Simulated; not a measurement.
**YTlO2: ab initio molecular dynamics**

Aim: for YTlO2, follow short trajectories in a supercell.

Computed with an electronic-structure code (DFT PBEsol, scalar-relativistic, plane waves, PAW, unless a step's input says otherwise).

### 1 The system as given

It takes space group R-3m (No. 166, trigonal). The conventional cell has a = 3.512 Å, b = 3.512 Å, c = 19.502 Å, α = 90.00°, β = 90.00°, γ = 120.00°. Y (site symmetry -3m) is surrounded by 6 O at 2.32 Å. Tl (site symmetry -3m) has 6 O at 2.94 Å as nearest neighbours. O (site symmetry 3m) is surrounded by 3 Y at 2.32 Å and 3 Tl at 2.94 Å.

Coordinates:

```
CELL_PARAMETERS angstrom
1.75623 1.01396 6.50057
-1.75623 1.01396 6.50057
0.00000 -2.02792 6.50057
ATOMIC_POSITIONS crystal
Y 0.50000 0.50000 0.50000
Tl 0.00000 0.00000 0.00000
O 0.77568 0.77568 0.77568
O 0.22432 0.22432 0.22432
```

Source of the structure: the Materials Project (structure only).

### 2 A first look at the start

Input file input.yaml:

```yaml
crystal:
  lattice:
    - [1.7562310296, 1.0139604577, 6.5005652869]
    - [-1.7562310296, 1.0139604577, 6.5005652869]
    - [0.0, -2.0279209154, 6.5005652869]
  atoms:
    - { symbol: "Y", position: [0.5, 0.5, 0.5] }
    - { symbol: Tl, position: [0.0, 0.0, 0.0] }
    - { symbol: O, position: [0.775683, 0.775683, 0.775683] }
    - { symbol: O, position: [0.224317, 0.224317, 0.224317] }
basis:
  ecutwfc: 420
kpoints:
  mp_grid: { grid: [6, 6, 6] }
hamiltonian:
  xc: pbesol
scf:
  occupations: { method: gaussian, width: 0.1 }
output:
  forces: true
  stress: true
  eigenvalues: true
```

Launch:

```
dft run input.yaml --threads 4 --pin off --max-ram 5120MiB --backend cpu --events-out ev --progress --plain --runs-dir out
```

Log (excerpt; [...] marks lines left out):

```text
[...]
SCF converged after 6 iterations
Free energy (F): -16216.880621 eV
[...]
E sigma→0 (E₀):  -16216.880621 eV
Fermi energy:    9.338911 eV
[...]
--- Forces (eV/Å), atoms counted from 1 ---
  atom   1  Y     -0.00000000     0.00000000     0.00000000
  atom   2  Tl     0.00000000     0.00000000    -0.00000000
  atom   3  O      0.00000000    -0.00000000     0.26434949
  atom   4  O      0.00000000     0.00000000    -0.26434949
[...]
--- Stress (GPa, compression-positive) ---
       -5.294149       0.000000       0.000000
        0.000000      -5.294149       0.000000
        0.000000       0.000000      -4.605998
  P = ⅓ Tr σ = -5.0648 GPa (-50.648 kbar)
--- Band table (eV; the first three rows and the last of 32) ---
  k-point 0: bands = ["-31.5833", "-12.1272", "-11.3553", "-11.3553", "-7.6746", "-6.5328", "-1.7017", "-1.6870", "-1.6870", "-1.3353", "-1.3353", "1.8713", "6.0675", "6.0675", "6.7417", "6.7498", "7.7930", "7.7930", "12.6863", "14.0670", "14.0670", "14.3275"]
[...]
```

Run time: 1.7 s. Hardware: 4 threads of an Arm CPU, shared host; peak memory 0.38 GiB.

No relaxation comes first: the listed cell is the starting point.

### 3 The perfect supercell on the trajectory's mesh

Input file input.yaml:

```yaml
crystal:
  lattice:
    - [-7.0249241184, 0.0, 0.0]
    - [-3.5124620592, 6.0837627462, 0.0]
    - [-3.5124620592, 2.0279209154, -6.5005652869]
  atoms:
    - { symbol: "Y", position: [0.0, 0.5, 0.5] }
    - { symbol: "Y", position: [0.0, 0.0, 0.5] }
    - { symbol: "Y", position: [0.5, 0.5, 0.5] }
    - { symbol: "Y", position: [0.5, 0.0, 0.5] }
    - { symbol: Tl, position: [0.5, 0.0, 0.0] }
    - { symbol: Tl, position: [0.5, 0.5, 0.0] }
    - { symbol: Tl, position: [0.0, 0.0, 0.0] }
    - { symbol: Tl, position: [0.0, 0.5, 0.0] }
    - { symbol: O, position: [0.275683, 0.775683, 0.672951] }
    - { symbol: O, position: [0.275683, 0.275683, 0.672951] }
    - { symbol: O, position: [0.775683, 0.775683, 0.672951] }
    - { symbol: O, position: [0.775683, 0.275683, 0.672951] }
    - { symbol: O, position: [0.724317, 0.224317, 0.327049] }
    - { symbol: O, position: [0.724317, 0.724317, 0.327049] }
    - { symbol: O, position: [0.224317, 0.224317, 0.327049] }
    - { symbol: O, position: [0.224317, 0.724317, 0.327049] }
  symmetry: { detect: false }
basis:
  ecutwfc: 420
kpoints:
  mp_grid: { grid: [2, 2, 2], shift: [0.5, 0.5, 0.5] }
hamiltonian:
  xc: pbesol
scf:
  occupations: { method: gaussian, width: 0.1 }
output:
  forces: true
  stress: true
  eigenvalues: true
```

Launch:

```
dft run input.yaml --threads 4 --pin off --max-ram 5120MiB --backend cpu --events-out ev --progress --plain --runs-dir out
```

Log (excerpt; [...] marks lines left out):

```text
Warning: RAYON_NUM_THREADS=4 ignored (pool sized by the plan → 4); use --threads N
[...]
Pseudopotentials: kind: paw
Pseudopotential: Y, paw, valence charge 11, recommended cutoff 420 eV (normal), Y.paw
Pseudopotential: Tl, paw, valence charge 13, recommended cutoff 420 eV (normal), Tl.paw
Pseudopotential: O, paw, valence charge 6, recommended cutoff 420 eV (normal), O.paw
Functional definition: PBEsol
[...]
Crystal: 16 atoms, lattice volume = 277.821 Å³
Basis set: ecut = 420 eV, 5433 PW (Γ), exchange–correlation on 96×96×108 points (8 copies of the dense FFT grid, shifted against one another)
Bands: 88, of which v1, the nominal top of the filled ones, is band 72 counted from 1 (71 counted from 0)
Symmetry: 1 space group operations
k-points: 4 of 8 (time reversal used)
[...]
SCF iter   1: F=—  HF=-64867.658089 eV  |F-HF|=—  |Δ(HF+E_count)|=         —  Δρ=1.55e-2  dr2=6.24e-1  ethr=1.77e-3  ⟨swp⟩=5.8  Hψ=1321  notcnv=0  defer=4
[...]
SCF iter   6: F=-64867.524812 eV  HF=-64867.524812 eV  |F-HF|=1.78e-8  |Δ(HF+E_count)|=   9.02e-7  Δρ=5.39e-6  dr2=7.59e-8  ethr=6.94e-11  ⟨swp⟩=8.0  Hψ=1561  notcnv=0
[...]
SCF converged after 6 iterations
Free energy (F): -64867.524812 eV
[...]
E sigma→0 (E₀):  -64867.524812 eV
Fermi energy:    9.437415 eV
[...]
--- Forces (eV/Å), atoms counted from 1 ---
  atom   1  Y     -0.00000174    -0.00000480    -0.00000615
  atom   2  Y     -0.00000053     0.00000347     0.00000024
  atom   3  Y      0.00000168    -0.00000355    -0.00000736
  atom   4  Y      0.00000097     0.00000525    -0.00000289
  atom   5  Tl     0.00000218     0.00000501    -0.00000052
  atom   6  Tl     0.00000096    -0.00000300    -0.00000005
  atom   7  Tl    -0.00000242     0.00000424    -0.00000083
  atom   8  Tl    -0.00000102    -0.00000598    -0.00000044
[...]
--- Stress (GPa, compression-positive) ---
       -5.326031       0.046929      -0.033099
        0.046929      -5.271842       0.019110
       -0.033099       0.019110      -4.606892
  P = ⅓ Tr σ = -5.0683 GPa (-50.683 kbar)
--- Band table (eV) ---
[...]
```

It took 4.5 s on 4 threads of an Arm CPU, shared host; peak memory 0.74 GiB.

### 4 A trajectory at 2600 K

51 steps of 2 fs with a Langevin thermostat and barostat, velocities drawn for 2600 K, at 1.10 times the reference volume, target pressure 2 GPa.

input.yaml: that of step 3 with these lines changed.

```diff
@@ -2,5 +2,5 @@
   lattice:
-    - [-7.0249241184, 0.0, 0.0]
-    - [-3.5124620592, 6.0837627462, 0.0]
-    - [-3.5124620592, 2.0279209154, -6.5005652869]
+    - [-7.25168948, 0.0, 0.0]
+    - [-3.62584474, 6.2801473101, 0.0]
+    - [-3.62584474, 2.0933824367, -6.7104042849]
   atoms:
@@ -22,3 +22,2 @@
     - { symbol: O, position: [0.224317, 0.724317, 0.327049] }
-  symmetry: { detect: false }
 basis:
@@ -30,3 +29,5 @@
 scf:
-  occupations: { method: gaussian, width: 0.1 }
+  occupations: { method: fermi_dirac, width: 0.2241 }
+  lower_state_search: "off"
+  convergence: { dr2_threshold: 1.0e-07 }
 output:
@@ -34,2 +35,10 @@
   stress: true
-  eigenvalues: true
+md:
+  timestep: 2.0
+  n_steps: 51
+  ensemble: npt_langevin
+  temperature: 2600.0
+  initial_velocities: maxwell_boltzmann
+  seed: 56075
+  friction: 0.02
+  pressure: 2.0
```

Launch:

```
dft run input.yaml --threads 4 --pin off --max-ram 5120MiB --backend cpu --events-out ev --progress --plain --runs-dir out
```

Log (excerpt; [...] marks lines left out):

```text
Warning: md: disabling space-group detection — thermal motion breaks the input geometry's symmetry, so no spatial operation reduces the k-mesh or symmetrises the density; time reversal is kept, so that k and −k are solved as one point where they differ and the mesh holds both, and exact [...]
Warning: md.ensemble: scf.convergence.dr2_threshold = 1e-7 eV (the SCF's general default) is looser than the 8e-8 eV advised for a trajectory that moves its cell on the stress, at its friction, temperature and timestep (5e-9 eV for each atom of the cell: 16). What an SCF threshold leaves [...]
Warning: RAYON_NUM_THREADS=4 ignored (pool sized by the plan → 4); use --threads N
band count auto-derived: 93 (N_el = 144.0; filled up to band 72; 88 by the electrons, moments and atoms)
[...]
[... 5 set-up lines as earlier in the session ...]
[...]
Crystal: 16 atoms, lattice volume = 305.603 Å³
[...]
SCF iter   1: F=—  HF=-64866.176581 eV  |F-HF|=—  |Δ(HF+E_count)|=         —  Δρ=1.58e-2  dr2=7.61e-1  ethr=1.77e-3  ⟨swp⟩=5.8  Hψ=1362  notcnv=0
[...]
md step     0: t =     0.00 fs  T =  2437.5 K  F+E_penalty+E_count = -64866.02961451 eV  E_kin = 5.041140 eV  conserved = -64858.45570809 eV  P_inst = -9.8989 GPa  V = 305.6031 Å³  selection 1  (6 SCF iters)
[...]
md step     3: t =     6.00 fs  T =  2312.1 K  F+E_penalty+E_count = -64865.71367728 eV  E_kin = 4.781792 eV  conserved = -64858.45780069 eV  P_inst = -9.4482 GPa  V = 305.9651 Å³  selection 1  (6 SCF iters)
[...]
md step     6: t =    12.00 fs  T =  1725.8 K  F+E_penalty+E_count = -64864.92544334 eV  E_kin = 3.569219 eV  conserved = -64858.45145391 eV  P_inst = -8.3868 GPa  V = 306.8938 Å³  selection 1  (5 SCF iters)
[...]
md step     9: t =    18.00 fs  T =  1616.6 K  F+E_penalty+E_count = -64864.17514950 eV  E_kin = 3.343439 eV  conserved = -64858.45164691 eV  P_inst = -6.9469 GPa  V = 307.5881 Å³  selection 1  (5 SCF iters)
[...]
md step    12: t =    24.00 fs  T =  1887.8 K  F+E_penalty+E_count = -64863.63889975 eV  E_kin = 3.904174 eV  conserved = -64858.45855848 eV  P_inst = -5.5201 GPa  V = 306.9946 Å³  selection 1  (5 SCF iters)
md step    13: t =    26.00 fs  T =  1828.5 K  F+E_penalty+E_count = -64863.40401867 eV  E_kin = 3.781583 eV  conserved = -64858.45710704 eV  P_inst = -5.0288 GPa  V = 306.6346 Å³  selection 1  (5 SCF iters)
```

### 5 The log goes on: dynamics (npt_langevin) at 2600 K, volume x 1.1

The log, continued (excerpt; [...] marks lines left out):

```text
md step    14: t =    28.00 fs  T =  1918.2 K  F+E_penalty+E_count = -64863.16601525 eV  E_kin = 3.967197 eV  conserved = -64858.45639921 eV  P_inst = -4.4523 GPa  V = 306.3592 Å³  selection 1  (5 SCF iters)
[...]
md step    23: t =    46.00 fs  T =  2468.0 K  F+E_penalty+E_count = -64862.95832603 eV  E_kin = 5.104253 eV  conserved = -64858.45435009 eV  P_inst = -2.1760 GPa  V = 299.4400 Å³  selection 1  (5 SCF iters)
[...]
md step    32: t =    64.00 fs  T =  2856.5 K  F+E_penalty+E_count = -64863.90964955 eV  E_kin = 5.907769 eV  conserved = -64858.45327306 eV  P_inst = -1.1960 GPa  V = 293.6225 Å³  selection 1  (5 SCF iters)
[...]
md step    41: t =    82.00 fs  T =  3006.7 K  F+E_penalty+E_count = -64864.86553331 eV  E_kin = 6.218391 eV  conserved = -64858.45663400 eV  P_inst = 0.9087 GPa  V = 289.3624 Å³  selection 1  (5 SCF iters)
[...]
  atom   4  Y     -2.76604427     1.35824423     0.92626235
  atom   5  Tl    -0.68110688     0.09652054    -0.18490089
  atom   6  Tl     0.45814687     0.83930570    -1.00306845
  atom   7  Tl     0.49463965     0.10304945    -0.49119052
  atom   8  Tl    -0.35711565    -0.51725967    -0.22883121
[...]
--- Stress (GPa, compression-positive) ---
        3.365023       0.832998       1.763291
        0.832998       2.315901      -1.701216
        1.763291      -1.701216       2.307390
  P = ⅓ Tr σ = 2.6628 GPa (26.628 kbar)
--- MD trajectory: 51 steps, t = 0.0 → 102.0 fs ---
  final state: T = 2444.5 K   F+E_penalty+E_count = -64863.57951111 eV   E_kin = 5.055643 eV
  conserved energy: peak-to-peak 1.442e-2 eV (9.015e-4 eV/atom) over 102.0 fs
  cell: V = 286.5969 Å³ at the end; means of 52 rows, the approach among them: V = 297.8270 Å³, P_inst = -2.2938 GPa
  mean static stress (GPa): xx -3.8720  yy -4.4349  zz -3.9707  yz 0.3957  xz 0.2678  xy 0.1728
  the result is of one more SCF, on plane waves selected at the last cell: its energy does not rank with the rows'
```

Wall time 4.4 min (4 threads of an Arm CPU, shared host); peak memory 0.92 GiB.

### 6 Traces and frames

One row in 2; energies are changes from the first frame, and the pressure holds the kinetic part:

| time (fs) | T (K) | potential (meV/atom) | pressure (GPa) |
| --- | --- | --- | --- |
| 0.0 | 2438 | 0.0 | -9.9 |
| 4.0 | 2328 | 8.9 | -9.8 |
| 8.0 | 2016 | 34.9 | -9.2 |
| 12.0 | 1726 | 69.0 | -8.4 |
| 16.0 | 1544 | 100.8 | -7.5 |
| 20.0 | 1486 | 128.8 | -6.6 |
| 24.0 | 1888 | 149.4 | -5.5 |
| 28.0 | 1918 | 179.0 | -4.5 |
| 32.0 | 1775 | 200.0 | -3.8 |
| 36.0 | 2054 | 203.5 | -3.1 |
| 40.0 | 2284 | 196.0 | -3.0 |
| 44.0 | 2316 | 194.3 | -2.6 |
| 48.0 | 2144 | 187.7 | -2.1 |
| 52.0 | 1989 | 173.3 | -1.9 |
| 56.0 | 2308 | 162.9 | -1.4 |
| 60.0 | 2696 | 153.4 | -0.9 |
| 64.0 | 2856 | 132.5 | -1.2 |
| 68.0 | 2666 | 113.9 | -1.5 |
| 72.0 | 2586 | 97.2 | -1.4 |
| 76.0 | 3053 | 84.7 | -0.4 |
| 80.0 | 3014 | 74.8 | 0.4 |
| 84.0 | 3224 | 75.4 | 1.8 |
| 88.0 | 3588 | 93.7 | 3.8 |
| 92.0 | 3425 | 125.9 | 5.2 |
| 96.0 | 2911 | 148.9 | 5.4 |
| 100.0 | 2322 | 153.7 | 4.7 |

Frames as positions (Å) and forces (eV/Å):

```xyz
16
Lattice="-7.147 0.000 0.000 -3.573 6.189 0.000 -3.573 2.063 -6.614" Properties=species:S:1:pos:R:3:forces:R:3 pbc="T T T" time_fs=68.0 T_K=2666
Y    -3.563    4.239   -3.260    1.641   -1.516   -0.682
Y    -1.729    1.048   -3.081    0.399   -0.832   -1.787
Y    -7.064    4.257   -3.206   -1.580   -0.984   -0.386
Y    -5.439    1.015   -3.394    1.347   -0.046    0.657
Tl   -3.379    0.156    0.219   -0.982    0.257   -0.091
Tl   -5.631    3.083    0.139    0.582   -0.507    0.521
Tl   -0.185    0.112   -0.154    1.157    0.074    0.594
Tl   -1.644    3.305   -0.008   -0.575    0.231    0.239
O    -6.940    5.959   -4.381    0.087    0.557   -0.006
O    -5.474    2.912   -4.505    0.238    0.757    1.057
O   -10.726    6.192   -4.391   -0.100   -0.454    0.360
O    -9.055    3.549   -4.451    0.351   -0.556    0.334
O    -7.156    1.930   -2.178    1.001    0.552   -0.034
O    -8.912    4.976   -2.245   -0.492    0.839    0.592
O    -3.410    1.774   -2.422   -3.050    2.265    1.131
O    -5.393    5.437   -1.519   -0.026   -0.637   -2.500
16
Lattice="-7.098 0.000 0.000 -3.549 6.147 0.000 -3.549 2.049 -6.568" Properties=species:S:1:pos:R:3:forces:R:3 pbc="T T T" time_fs=102.0 T_K=2444
Y    -3.447    4.291   -3.103    0.706    2.288   -0.720
Y    -1.740    1.098   -3.210    2.119    1.317    0.227
Y    -7.048    4.322   -3.281    1.757    0.163    2.858
Y    -5.211    1.201   -3.203   -2.766    1.358    0.926
Tl   -3.355    0.247    0.282   -0.681    0.096   -0.185
Tl   -5.774    3.032    0.337    0.458    0.839   -1.003
Tl   -0.305   -0.002   -0.118    0.495    0.103   -0.491
Tl   -1.670    3.499    0.009   -0.357   -0.517   -0.229
O    -7.086    6.538   -3.943    0.160   -1.265   -1.146
O    -5.754    3.138   -4.500    1.141   -0.784    0.886
O   -10.680    6.135   -4.237    0.069    2.075   -0.315
O    -8.583    3.971   -4.438   -2.636   -1.936   -0.607
O    -7.279    2.253   -1.822   -0.334   -0.314   -1.065
O    -8.963    4.999   -1.722   -0.093    1.058   -1.318
O    -4.002    2.654   -2.201    0.058   -3.267    1.277
O    -5.202    5.511   -2.197   -0.095   -1.214    0.906
```

Pair distribution functions g(r) over the second half, up to half the cell's height:

| r (Å) | O-Y | O-Tl | O-O |
| --- | --- | --- | --- |
| 1.75 | 0.0 | 0.0 | 0.0 |
| 1.85 | 0.4 | 0.0 | 0.0 |
| 1.95 | 2.0 | 0.0 | 0.0 |
| 2.05 | 3.3 | 0.0 | 0.0 |
| 2.15 | 6.2 | 0.0 | 0.0 |
| 2.25 | 4.9 | 1.1 | 0.0 |
| 2.35 | 3.8 | 0.9 | 0.0 |
| 2.45 | 3.2 | 1.2 | 0.0 |
| 2.55 | 3.2 | 1.0 | 0.5 |
| 2.65 | 2.1 | 1.1 | 0.6 |
| 2.75 | 1.1 | 2.3 | 0.7 |
| 2.85 | 0.6 | 1.9 | 0.8 |

### 7 What came out

| quantity | value |
| --- | --- |
| mean temperature, second half (2600 K run) | 2826 K, spread 424 K |
| mean pressure, second half (2600 K run) | 1.1 GPa |
| mean potential energy above the perfect cell (2600 K run) | 215 meV/atom |
| mean volume, second half (2600 K run) | 18.18 Å³/atom |
| mean square move, first to last frame (2600 K run) | O 0.23, Tl 0.16, Y 0.03 Å² |

**Reading.** Over the second half of the 2600 K run the temperature averages 2826 K, with a standard deviation of 424 K. Runs this short are not equilibrated, so the means are rough. These runs have no spin-orbit coupling; with Tl it would split and shift bands.
